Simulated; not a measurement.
# K4HgAs2: the cell at several levels of theory

Cell and atoms of the published phase of K4HgAs2 (R-3m) are relaxed in turn with PBE and r2SCAN.

The runs shown are made with an electronic-structure code. PAW datasets, plane waves, zero pressure. The values are computed, spin-unpolarised, and not measurements.

**1. Starting point**

Space group R-3m (No. 166), trigonal; a = 5.763 Å, c = 27.696 Å in the conventional setting, 37.93 Å³ an atom. K has 3 As at 3.46 Å and 3 Hg at 3.65 Å and 3 K at 3.86 Å; K has 4 As at 3.31–3.47 Å; Hg has 2 As at 2.46 Å and 6 K at 3.65 Å; As has 1 Hg at 2.46 Å and 7 K at 3.31–3.47 Å.

The structure in full:

```cif
data_structure
_symmetry_space_group_name_H-M 'R-3m:H'
_symmetry_Int_Tables_number 166
_cell_length_a 5.7630
_cell_length_b 5.7630
_cell_length_c 27.6960
_cell_angle_alpha 90.000
_cell_angle_beta 90.000
_cell_angle_gamma 120.000
_cell_volume 796.61
loop_
_atom_site_label
_atom_site_type_symbol
_atom_site_symmetry_multiplicity
_atom_site_Wyckoff_symbol
_atom_site_fract_x
_atom_site_fract_y
_atom_site_fract_z
_atom_site_occupancy
K1 K 6 c 0.66667 0.33333 0.72123 1
K2 K 6 c 0.33333 0.66667 0.87499 1
Hg1 Hg 3 a 0.00000 0.00000 0.00000 1
As1 As 6 c 0.33333 0.66667 0.75560 1
```

**2. Relaxing with PBE**

File input.yaml:

```yaml
crystal:
  lattice:
    - [2.8815, 1.6636348007, 9.232]
    - [-2.8815, 1.6636348007, 9.232]
    - [0.0, -3.3272696013, 9.232]
  atoms:
    - { symbol: K, position: [0.3879, 0.3879, 0.3879] }
    - { symbol: K, position: [0.6121, 0.6121, 0.6121] }
    - { symbol: K, position: [0.20832, 0.20832, 0.20832] }
    - { symbol: K, position: [0.79168, 0.79168, 0.79168] }
    - { symbol: Hg, position: [0.0, 0.0, 0.0] }
    - { symbol: As, position: [0.08893, 0.08893, 0.08893] }
    - { symbol: As, position: [0.91107, 0.91107, 0.91107] }
kpoints:
  mp_grid: { grid: [6, 6, 6] }
hamiltonian:
  xc: pbe
scf:
  occupations: { method: fermi_dirac, width: 0.02 }
relax:
  f_tol: 0.005
  cell: {}
output:
  write_density: true
  write_potential: true
  elf: true
  volumetric_format: npy
```

Launch:

```sh
$ dft run input.yaml --threads 2 --pin off --max-ram 29491MiB --backend cpu --events-out ev --progress --plain --runs-dir out
```

Standard output:

```text
basis.fft_grid_basis auto: the FFT boxes are laid along the combinations [[1, -1, 0], [0, 1, 0], [0, -1, 1]] of the cell's own vectors, 5.763, 9.813 and 5.763 Å long. The dense box has 40×72×40 points. Along the cell's own vectors, as sized, it would have 72×72×72, 3.24 times as many. Of the 12 symmetry operations that the crystal satisfies within crystal.symmetry.tolerance (time reversal apart; of a slab, those that keep its plane) the dense box along the cell's own vectors carries 12, and the one as laid loses 8 of those. basis.fft_grid_basis: typed keeps the cell's own vectors: state it where this run's energies or levels are differenced outside the engine with another run's, or held beside a run that keeps those vectors. Those combinations have planes normal to reciprocal vector 3, as the cell's own vectors have. Each planar average written beside output.write_density, output.write_potential has a row for each plane of the box: 40. The volumetric files lie along those combinations, not along the cell's own vectors: a cube or XSF file states them, and fields.json those of NumPy files.
Engine: dft, x86_64-unknown-linux-gnu
Pseudopotentials: kind: paw
Pseudopotential: K, paw, valence charge 9, recommended cutoff 420 eV (normal), K.paw
Pseudopotential: Hg, paw, valence charge 20, recommended cutoff 420 eV (normal), Hg.paw
Pseudopotential: As, paw, valence charge 15, recommended cutoff 420 eV (normal), As.paw
Functional definition: PBE
  parameter kappa = 0.804
  parameter beta = 0.06672455060314922
  exchange = pbe_x(kappa = kappa, mu = beta*pi^2/3)
  correlation = pbe_c(beta = beta)
Crystal: 7 atoms, lattice volume = 265.536 Å³
Basis set: ecut = 420 eV, 5227 PW (Γ), FFT grids on a1−a2, a2, −a2+a3, exchange–correlation on 80×144×80 points (8 copies of the dense FFT grid, shifted against one another)
Bands: 52, of which v1, the nominal top of the filled ones, is band 43 counted from 1 (42 counted from 0)
Symmetry: 12 space group operations
Space group: R-3m (ITA 166), of the structure as read, at distance tolerance 6.4e-5 Å
k-points: 32 of 216
Non-local potential: K, projectors of the file, l = 0: 3, l = 1: 2, l = 2: 2
Non-local potential: Hg, projectors of the file, l = 0: 3, l = 1: 2, l = 2: 2, l = 3: 1
Non-local potential: As, projectors of the file, l = 0: 2, l = 1: 2, l = 2: 3, l = 3: 1
PAW form: soft (Blöchl's): semilocal exchange-correlation on the pseudo side does not see the compensation charge
PAW one-centre angular grid: K, 110 points (default); XC on 64 Gauss nodes
PAW one-centre angular grid: Hg, 590 points (default); XC on 64 Gauss nodes
PAW one-centre angular grid: As, 590 points (default); XC on 64 Gauss nodes
Initial density: superposition of atomic densities (neutral atoms: chi_scale 0, normalization atom), corrected by the library's trained network
Initial wavefunctions: pseudopotential atomic-orbital guess
Functional: x = pbe(κ = 0.804, μ = 0.2195149727645171), c = pbe(β = 0.06672455060314922)
SCF iter   1: F=—  HF=-29679.993246 eV  |F-HF|=—  |Δ(HF+E_count)|=         —  Δρ=1.09e-3  dr2=1.11e-2  ethr=1.77e-3  ⟨swp⟩=8.8  Hψ=7024  notcnv=0  defer=3
preconditioner: auto → Resta (q_TF=auto, 2.261 Å⁻¹)  ε∞=2.6  [insulator: Δε(μ)=0.761 eV  Ē_g=12.607 eV  σ=0.020 eV  W_gap=1.00  n_scr=48 (ndim 8)  ℏωp=16.1 eV  f_vac=0.190  D(μ)=0.00/eV (n_scr^D=0)  ε∞_Penn≈2.6]
SCF iter   2: F=—  HF=-29679.993958 eV  |F-HF|=—  |Δ(HF+E_count)|=   7.12e-4  Δρ=5.92e-4  dr2=2.90e-3  ethr=1.29e-5  ⟨swp⟩=3.0  Hψ=2608  notcnv=0  defer=115
SCF iter   3: F=—  HF=-29679.993727 eV  |F-HF|=—  |Δ(HF+E_count)|=   2.31e-4  Δρ=2.52e-4  dr2=3.57e-4  ethr=3.37e-6  ⟨swp⟩=2.0  Hψ=1997  notcnv=0  defer=115
SCF iter   4: F=—  HF=-29679.993805 eV  |F-HF|=—  |Δ(HF+E_count)|=   7.87e-5  Δρ=1.12e-4  dr2=6.37e-5  ethr=4.15e-7  ⟨swp⟩=2.8  Hψ=2641  notcnv=0  defer=115
SCF iter   5: F=—  HF=-29679.994005 eV  |F-HF|=—  |Δ(HF+E_count)|=   1.99e-4  Δρ=3.68e-5  dr2=7.49e-6  ethr=7.41e-8  ⟨swp⟩=2.2  Hψ=2643  notcnv=0  defer=115
SCF iter   6: F=—  HF=-29679.994012 eV  |F-HF|=—  |Δ(HF+E_count)|=   6.63e-6  Δρ=1.41e-5  dr2=1.56e-6  ethr=8.71e-9  ⟨swp⟩=2.0  Hψ=2797  notcnv=0  defer=115
SCF iter   7: F=—  HF=-29679.994013 eV  |F-HF|=—  |Δ(HF+E_count)|=   1.60e-6  Δρ=5.45e-6  dr2=2.21e-7  ethr=1.81e-9  ⟨swp⟩=2.0  Hψ=1965  notcnv=0  defer=115
SCF iter   8: F=-29679.994013 eV  HF=-29679.994013 eV  |F-HF|=8.45e-9  |Δ(HF+E_count)|=   2.37e-7  Δρ=2.65e-6  dr2=7.32e-8  ethr=1.16e-10  ⟨swp⟩=8.3  Hψ=9688  notcnv=0
SCF 1 converged in 8 iterations: F = -29679.994013 eV  dr2 = 7.32e-8
relax step   1: F+E_penalty+E_count = -29679.99401338 eV  Δ(F+E_penalty+E_count) = +0.000e0 eV  max|allowed force component| = 4.421e-1 eV/Å  Δτ_max = 0.0000 Å  P = +0.863 GPa  Ω = 265.536 Å³  (8 SCF iters, dr2 threshold 1.00e-7 eV, accepted)
Crystal: 7 atoms, lattice volume = 270.904 Å³
Basis set: ecut = 420 eV, 5323 PW (Γ), FFT grids on a1−a2, a2, −a2+a3, exchange–correlation on 80×144×80 points (8 copies of the dense FFT grid, shifted against one another)
Initial density: handed on by an earlier stage of this run
Initial wavefunctions: those handed on with the density
iter 1 solved again at ethr=1.92e-5 eV; its pass at ethr=3.10e-3 eV (dr2=1.65e-2 eV) is discarded
SCF iter   1: F=—  HF=-29680.032491 eV  |F-HF|=—  |Δ(HF+E_count)|=         —  Δρ=2.20e-3  dr2=1.71e-2  ethr=1.92e-5  ⟨swp⟩=3.6  Hψ=7747  notcnv=0  defer=1
preconditioner: auto → Resta (q_TF=auto, 2.253 Å⁻¹)  ε∞=2.6  [insulator: Δε(μ)=0.731 eV  Ē_g=12.560 eV  σ=0.020 eV  W_gap=1.00  n_scr=48 (ndim 8)  ℏωp=16.0 eV  f_vac=0.191  D(μ)=0.00/eV (n_scr^D=0)  ε∞_Penn≈2.6]
SCF iter   2: F=—  HF=-29680.027731 eV  |F-HF|=—  |Δ(HF+E_count)|=   4.76e-3  Δρ=8.43e-4  dr2=1.87e-3  ethr=1.92e-5  ⟨swp⟩=2.9  Hψ=2807  notcnv=0
SCF iter   3: F=—  HF=-29680.027415 eV  |F-HF|=—  |Δ(HF+E_count)|=   3.15e-4  Δρ=3.36e-4  dr2=2.52e-4  ethr=2.17e-6  ⟨swp⟩=2.0  Hψ=2441  notcnv=0
SCF iter   4: F=—  HF=-29680.027611 eV  |F-HF|=—  |Δ(HF+E_count)|=   1.96e-4  Δρ=1.01e-4  dr2=3.20e-5  ethr=2.93e-7  ⟨swp⟩=2.0  Hψ=2128  notcnv=0
SCF iter   5: F=—  HF=-29680.027627 eV  |F-HF|=—  |Δ(HF+E_count)|=   1.57e-5  Δρ=2.59e-5  dr2=4.14e-6  ethr=3.72e-8  ⟨swp⟩=2.0  Hψ=2912  notcnv=0
SCF iter   6: F=—  HF=-29680.027630 eV  |F-HF|=—  |Δ(HF+E_count)|=   3.47e-6  Δρ=1.16e-5  dr2=8.46e-7  ethr=8.14e-10  ⟨swp⟩=9.0  Hψ=10534  notcnv=0
SCF iter   7: F=-29680.027632 eV  HF=-29680.027632 eV  |F-HF|=9.38e-8  |Δ(HF+E_count)|=   1.36e-6  Δρ=4.93e-6  dr2=1.43e-7  ethr=8.14e-10  ⟨swp⟩=9.0  Hψ=9794  notcnv=0
SCF 2 converged in 7 iterations: F = -29680.027632 eV  dr2 = 1.43e-7
relax step   2: F+E_penalty+E_count = -29680.02763174 eV  Δ(F+E_penalty+E_count) = -3.362e-2 eV  max|allowed force component| = 1.108e-1 eV/Å  Δτ_max = 0.0383 Å  P = +0.151 GPa  Ω = 270.904 Å³  energy of the carried Pulay correction = -3.141e-4 eV  (7 SCF iters, dr2 threshold 7.00e-7 eV, accepted)
Crystal: 7 atoms, lattice volume = 273.348 Å³
Basis set: ecut = 420 eV, 5377 PW (Γ), FFT grids on a1−a2, a2, −a2+a3, exchange–correlation on 80×144×80 points (8 copies of the dense FFT grid, shifted against one another)
iter 1 solved again at ethr=2.27e-6 eV; its pass at ethr=3.10e-3 eV (dr2=1.95e-3 eV) is discarded
SCF iter   1: F=—  HF=-29680.031712 eV  |F-HF|=—  |Δ(HF+E_count)|=         —  Δρ=8.38e-4  dr2=2.27e-3  ethr=2.27e-6  ⟨swp⟩=3.1  Hψ=7476  notcnv=0
preconditioner: auto → Resta (q_TF=auto, 2.250 Å⁻¹)  ε∞=2.6  [insulator: Δε(μ)=0.715 eV  Ē_g=12.536 eV  σ=0.020 eV  W_gap=1.00  n_scr=48 (ndim 8)  ℏωp=15.9 eV  f_vac=0.192  D(μ)=0.00/eV (n_scr^D=0)  ε∞_Penn≈2.6]
SCF iter   2: F=—  HF=-29680.031069 eV  |F-HF|=—  |Δ(HF+E_count)|=   6.43e-4  Δρ=3.33e-4  dr2=2.64e-4  ethr=2.27e-6  ⟨swp⟩=2.0  Hψ=2470  notcnv=0
SCF iter   3: F=—  HF=-29680.031194 eV  |F-HF|=—  |Δ(HF+E_count)|=   1.25e-4  Δρ=1.26e-4  dr2=3.26e-5  ethr=3.06e-7  ⟨swp⟩=2.0  Hψ=2464  notcnv=0
SCF iter   4: F=—  HF=-29680.031195 eV  |F-HF|=—  |Δ(HF+E_count)|=   7.51e-7  Δρ=3.71e-5  dr2=5.66e-6  ethr=3.79e-8  ⟨swp⟩=2.0  Hψ=2912  notcnv=0
SCF iter   5: F=—  HF=-29680.031196 eV  |F-HF|=—  |Δ(HF+E_count)|=   1.32e-6  Δρ=1.19e-5  dr2=7.11e-7  ethr=6.58e-9  ⟨swp⟩=2.0  Hψ=2912  notcnv=0
SCF iter   6: F=-29680.031197 eV  HF=-29680.031197 eV  |F-HF|=1.21e-7  |Δ(HF+E_count)|=   9.15e-7  Δρ=4.31e-6  dr2=1.05e-7  ethr=8.14e-10  ⟨swp⟩=8.9  Hψ=9753  notcnv=0
SCF 3 converged in 6 iterations: F = -29680.031197 eV  dr2 = 1.05e-7
relax step   3: F+E_penalty+E_count = -29680.03119708 eV  Δ(F+E_penalty+E_count) = -3.565e-3 eV  max|allowed force component| = 2.624e-2 eV/Å  Δτ_max = 0.0161 Å  P = +0.069 GPa  Ω = 273.348 Å³  energy of the carried Pulay correction = -4.551e-4 eV  (6 SCF iters, dr2 threshold 7.00e-7 eV, accepted)
[... 11 lines left out ...]
relax step   4: F+E_penalty+E_count = -29680.03167434 eV  Δ(F+E_penalty+E_count) = -4.773e-4 eV  max|allowed force component| = 2.683e-3 eV/Å  Δτ_max = 0.0041 Å  P = +0.010 GPa  Ω = 274.822 Å³  energy of the carried Pulay correction = -5.394e-4 eV  (6 SCF iters, dr2 threshold 4.30e-8 eV, accepted)
Initial wavefunctions: pseudopotential atomic-orbital guess (no wavefunctions were taken with the density)
iter 1 solved again at ethr=2.02e-6 eV; its pass at ethr=3.10e-3 eV (dr2=1.74e-3 eV) is discarded
SCF iter   1: F=—  HF=-29680.029472 eV  |F-HF|=—  |Δ(HF+E_count)|=         —  Δρ=1.16e-4  dr2=3.11e-6  ethr=2.02e-6  ⟨swp⟩=3.6  Hψ=10502  notcnv=0
eigensolver tolerance schedule: the retry pair's looser diagonalisation over-reported the residual by 556.79 of it (diagonalisation noise at 0.57 of the residual, at the tolerance the schedule requests for it); recorded, not acted on — ethr = c·dr2/N_el stays at c = 1.0e-1
preconditioner: auto → Resta (q_TF=auto, 2.248 Å⁻¹)  ε∞=2.6  [insulator: Δε(μ)=0.699 eV  Ē_g=12.529 eV  σ=0.020 eV  W_gap=1.00  n_scr=48 (ndim 8)  ℏωp=15.8 eV  f_vac=0.193  D(μ)=0.00/eV (n_scr^D=0)  ε∞_Penn≈2.6]
SCF iter   2: F=—  HF=-29680.031585 eV  |F-HF|=—  |Δ(HF+E_count)|=   2.11e-3  Δρ=5.86e-5  dr2=5.41e-7  ethr=3.62e-9  ⟨swp⟩=2.9  Hψ=3167  notcnv=0
SCF iter   3: F=—  HF=-29680.032075 eV  |F-HF|=—  |Δ(HF+E_count)|=   4.90e-4  Δρ=2.80e-5  dr2=2.63e-7  ethr=6.29e-10  ⟨swp⟩=2.4  Hψ=2484  notcnv=0
SCF iter   4: F=—  HF=-29680.032212 eV  |F-HF|=—  |Δ(HF+E_count)|=   1.37e-4  Δρ=3.56e-6  dr2=4.65e-8  ethr=3.06e-10  ⟨swp⟩=2.0  Hψ=2464  notcnv=0
SCF iter   5: F=—  HF=-29680.032213 eV  |F-HF|=—  |Δ(HF+E_count)|=   1.64e-6  Δρ=1.01e-6  dr2=1.10e-8  ethr=5.41e-11  ⟨swp⟩=2.0  Hψ=2912  notcnv=0
SCF iter   6: F=—  HF=-29680.032213 eV  |F-HF|=—  |Δ(HF+E_count)|=   2.48e-8  Δρ=6.25e-7  dr2=3.74e-9  ethr=1.28e-11  ⟨swp⟩=2.0  Hψ=2912  notcnv=0
SCF iter   7: F=—  HF=-29680.032213 eV  |F-HF|=—  |Δ(HF+E_count)|=   3.32e-9  Δρ=2.71e-7  dr2=9.39e-10  ethr=4.35e-12  ⟨swp⟩=2.0  Hψ=1887  notcnv=0
SCF iter   8: F=-29680.032213 eV  HF=-29680.032213 eV  |F-HF|=2.91e-11  |Δ(HF+E_count)|=   1.41e-9  Δρ=6.14e-8  dr2=2.18e-11  ethr=1.00e-12  ⟨swp⟩=5.1  Hψ=8054  notcnv=0
SCF 5 converged in 8 iterations: F = -29680.032213 eV  dr2 = 2.18e-11
relax step   5: F+E_penalty+E_count = -29680.03221328 eV  Δ(F+E_penalty+E_count) = -5.389e-4 eV  max|allowed force component| = 2.610e-3 eV/Å  Δτ_max = 0.0000 Å  P = +0.009 GPa  Ω = 274.822 Å³  stress off target by 1.41e-2 GPa  SCF on the basis re-selected at this cell (its energy is not comparable with the rows above)  (8 SCF iters)
basis re-selected at this cell: Δ(F+E_penalty+E_count) = -5.389e-4 eV, ΔP = -0.000 GPa vs the last step (what re-selecting the basis moved, of the pressure what is left beyond the Pulay correction that the steps carried, after the strain that the cell walked since its last selection, with what the two solves' SCF thresholds leave and, on support functions, any second-order correction that the steps lacked; it is no measure of the basis error at this ecutwfc). This SCF's stress stands 1.41e-2 GPa from its target on what of the cell is left free (relax.cell.stress_tol is 5.00e-2 GPa) and its largest allowed force component is 2.61e-3 eV/Å (relax.f_tol is 5.00e-3 eV/Å): within both
SCF converged after 8 iterations
Free energy (F): -29680.032213 eV
Harris-Foulkes:  -29680.032213 eV  (|F-HF|=2.91e-11)
Internal energy: -29680.032213 eV  (E = F + TS)
E sigma→0 (E₀):  -29680.032213 eV
Fermi energy:    4.623889 eV
--- Per-component energies (eV) ---
  E_band       = -1624.667580
  E_kinetic    = 1824.578849
  E_local      = -11922.815997  (includes V_loc(G=0)·N_el)
  E_nonlocal   = -1219.389624
  E_hartree    = 5432.709539
  E_xc         = -919.110836
  E_vxc        = -1079.739501  (∫ρ·V_xc dr)
  E_paw        = -16741.760214  (= ΣΔE_a)
  E_vpaw       = -92.721636  (= ΣTr[D̂ρ^β])
  E_aug_tail   = 0.000925  (compensation charges beyond the density's cutoff)
  E_ewald      = -6134.244854
  E_smearing   = -0.000000  (= −TS)
  E_closure    = -0.000000  (closes the sum)
  Σ components = -29680.032213   (vs F -29680.032213, Δ=0.00e0)
--- Forces (eV/Å), atoms counted from 1 ---
  atom   1  K      0.00000000    -0.00000000    -0.00067807
  atom   2  K      0.00000000     0.00000000     0.00067807
  atom   3  K      0.00000000     0.00000000     0.00135560
  atom   4  K      0.00000000    -0.00000000    -0.00135560
  atom   5  Hg     0.00000000     0.00000000     0.00000000
  atom   6  As     0.00000000     0.00000000     0.00261031
  atom   7  As    -0.00000000    -0.00000000    -0.00261031
  max |Σ_I F_I| component: 5.78e-19 eV/Å
--- Stress (GPa, compression-positive) ---
        0.014127       0.000000       0.000000
        0.000000       0.014127      -0.000000
        0.000000      -0.000000      -0.000297
  P = ⅓ Tr σ = 0.0093 GPa (0.093 kbar)
--- Band table (eV; the first three rows and the last of 32) ---
  k-point 0: bands = ["-110.5908", "-59.0636", "-58.9981", "-58.9981", "-29.7492", "-29.7472", "-29.7114", "-29.7114", "-29.7113", "-29.7113", "-29.6320", "-29.6320", "-29.6320", "-29.6320", "-26.4196", "-26.4169", "-26.2955", "-26.2823", "-10.0117", "-9.9879", "-9.9193", "-9.9193", "-9.9009", "-9.9009", "-9.8411", "-9.7998", "-9.7998", "-9.7940", "-9.7463", "-9.7463", "-5.5730", "-4.6767", "-2.4977", "-2.4977", "-2.3491", "-2.3491", "-2.2911", "0.2558", "3.2096", "3.6050", "3.6050", "4.1793", "4.1793", "4.9445", "7.1047", "7.1982", "7.1982", "7.4213", "7.9973", "8.5131", "8.5131", "9.0895"]
  k-point 1: bands = ["-110.5908", "-59.0636", "-58.9981", "-58.9981", "-29.7491", "-29.7472", "-29.7114", "-29.7114", "-29.7113", "-29.7113", "-29.6320", "-29.6320", "-29.6320", "-29.6320", "-26.4191", "-26.4168", "-26.2950", "-26.2833", "-10.0125", "-9.9935", "-9.9223", "-9.9223", "-9.9150", "-9.9068", "-9.8326", "-9.8182", "-9.7966", "-9.7708", "-9.7486", "-9.7427", "-5.5532", "-4.6642", "-2.5002", "-2.4969", "-2.3501", "-2.3467", "-2.2725", "0.2947", "3.1926", "3.3265", "3.6250", "4.0232", "4.1829", "5.4052", "6.4755", "7.1490", "7.4920", "7.7598", "7.9488", "8.4856", "8.5976", "8.8026"]
  k-point 2: bands = ["-110.5908", "-59.0636", "-58.9981", "-58.9981", "-29.7491", "-29.7472", "-29.7114", "-29.7114", "-29.7113", "-29.7113", "-29.6320", "-29.6320", "-29.6320", "-29.6320", "-26.4181", "-26.4167", "-26.2934", "-26.2857", "-10.0165", "-10.0026", "-9.9350", "-9.9302", "-9.9271", "-9.9182", "-9.8392", "-9.8109", "-9.7907", "-9.7646", "-9.7385", "-9.7360", "-5.5145", "-4.6393", "-2.5054", "-2.4953", "-2.3524", "-2.3421", "-2.2341", "0.3773", "2.9313", "3.2505", "3.6654", "3.7620", "4.1896", "5.8661", "6.1118", "7.0446", "7.3856", "7.5098", "8.1063", "8.7370", "8.7526", "8.9577"]
  k-point 31: bands = ["-110.5908", "-59.0636", "-58.9981", "-58.9981", "-29.7492", "-29.7472", "-29.7114", "-29.7114", "-29.7113", "-29.7113", "-29.6320", "-29.6320", "-29.6320", "-29.6320", "-26.4194", "-26.4171", "-26.2955", "-26.2823", "-10.0133", "-9.9853", "-9.9137", "-9.9137", "-9.9077", "-9.9077", "-9.8384", "-9.7983", "-9.7977", "-9.7977", "-9.7473", "-9.7473", "-5.5337", "-4.7431", "-2.4978", "-2.4978", "-2.3491", "-2.3491", "-2.2520", "0.3203", "2.8183", "3.6310", "3.6310", "4.1472", "4.1472", "6.0517", "6.2260", "7.1990", "7.1990", "7.2856", "8.0554", "8.4767", "8.4767", "9.3232"]
--- Relaxed structure (4 steps of the walk, 4 accepted, 1 SCFs on fresh bases) ---
  F+E_penalty+E_count = -29680.03221328 eV   max|allowed force component| = 2.610e-3 eV/Å   (the final SCF, on the basis selected at the relaxed cell)
  cell:  # Å, volume = 274.8216 Å³
    - [2.9055623857966, 1.677527225603885, 9.397230581162141]
    - [-2.9055623857966, 1.677527225603885, 9.397230581162141]
    - [2.1834134257403747e-33, -3.3550544511568745, 9.397230581171227]
  atoms:
    - { symbol: K, position: [0.38996094125265485, 0.38996094125265485, 0.3899609412526549] }
    - { symbol: K, position: [0.6100390587473452, 0.6100390587473452, 0.6100390587473453] }
    - { symbol: K, position: [0.20761590015625478, 0.20761590015625478, 0.2076159001562548] }
    - { symbol: K, position: [0.7923840998437455, 0.7923840998437455, 0.7923840998437456] }
    - { symbol: Hg, position: [2.0192143118190873e-31, 2.0481683880128226e-31, -4.062897486027648e-31] }
    - { symbol: As, position: [0.08936408483209328, 0.08936408483209328, 0.08936408483209331] }
    - { symbol: As, position: [0.9106359151679068, 0.9106359151679068, 0.9106359151679068] }
```

Wall time 46 s (2 threads of AMD EPYC 7R13 (Zen 3), shared host); peak memory 0.9 GiB.

Ionic steps:

```tsv
step	energy change (meV/atom)	largest force (eV/Å)	pressure (GPa)	volume (Å³/atom)
1	0.0	0.4421	0.86	37.934
2	-4.8	0.1108	0.15	38.701
3	-5.3	0.0262	0.07	39.050
4	-5.4	0.0027	0.01	39.260
5	-5.5	0.0026	0.01	39.260
```

Step 5 solves the same cell on a plane-wave basis chosen anew, so the energy can jump there without a move.

The table lists every geometry solved, with passes on a fresh basis, whose energies don't compare exactly with the rows above.

|  | before | after | change |
| --- | --- | --- | --- |
| a (Å) | 5.763 | 5.811 | +0.84 % |
| c (Å) | 27.696 | 28.192 | +1.79 % |
| volume (Å³/atom) | 37.934 | 39.260 | +3.50 % |
| shortest distance (Å) | 2.463 | 2.519 | +2.29 % |
| space group | R-3m | R-3m | same |

The maps below are laid out on this run's own conventional cell (a, b, c = 5.811, 5.811, 28.192 Å).

Density in a lattice plane of the grid's cell (edges 5.81 and 28.19 Å, at 0.000 of the third edge), which holds K and Hg and As.

Ten even steps from '0' (0.00 e/Å³) to '9' (18.28 e/Å³):
```
000000
900000
000000
200000
000000
000000
000000
200000
000000
000000
000000
200000
000000
000000
000000
200000
000000
900000
000000
900000
```
Columns run along the first of these edges and rows up along the second, over one cell in 6 and 20 even steps from the bottom left corner. Atoms in the plane (fractional): K at (0.00, 0.39), K at (0.00, 0.61), K at (0.00, 0.21), K at (0.00, 0.79), Hg at (0.00, 0.00), As at (0.00, 0.09), As at (0.00, 0.91).

ELF in the same plane.

Ten even steps from '0' (0.01) to '9' (0.79):
```
651015
295059
110001
891619
505550
001110
701310
883738
002220
000000
002220
883738
701310
001110
505550
891619
110001
295059
651015
942024
```
Columns run along the first of these edges and rows up along the second, over one cell in 6 and 20 even steps from the bottom left corner. Atoms in the plane (fractional): K at (0.00, 0.39), K at (0.00, 0.61), K at (0.00, 0.21), K at (0.00, 0.79), Hg at (0.00, 0.00), As at (0.00, 0.09), As at (0.00, 0.91).

Both are smooth fields of the valence electrons: close to the nuclei they are not physical.

Outside the cores ELF peaks at 0.81 beside As, off the lines to its neighbours, 1.3 Å from As; 0.57 in the shell around As, 1.0 Å from As.

[end of part 1 of 2]
